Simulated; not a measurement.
A run of the program:

input.yaml

```yaml
crystal:
  lattice:
    - [1.31412834, 0.7587123509, 4.1117064147]
    - [-1.31412834, 0.7587123509, 4.1117064147]
    - [0.0, -1.5174247017, 4.1117064147]
  atoms:
    - { symbol: Rh, position: [0.5, 0.5, 0.5], spin: 0.3 }
    - { symbol: Ni, position: [0.0, 0.0, 0.0], spin: 0.5 }
hamiltonian:
  xc: pbesol
  pseudopotentials: { kind: paw }
magnetization:
  spin_polarized: true
  initial_magnetization: 0.8
  spin_locking: { lock_magnetization: hard }
kpoints:
  mp_grid: { grid: [10, 10, 10] }
scf:
  occupations: { method: fermi_dirac, width: 0.05 }
  lower_state_search: "off"
output:
  forces: true
  stress: true
  eigenvalues: true
```

Potentials or basis: built-in PAW.

Launch:

```console
$ dft run input.yaml --threads 2 --pin off --max-ram 5632MiB --backend cpu --events-out ev --progress --plain --runs-dir out
```

Hardware: 2 threads of Arm Neoverse V2, on a shared host.

Q: How long does it take, and how much memory?

A: Wall time 5.6 s on 2 threads of Arm Neoverse V2 (shared host), peak memory 0.38 GiB. Counts: scf iterations 14, plane waves 493, k points 116, bands 22.
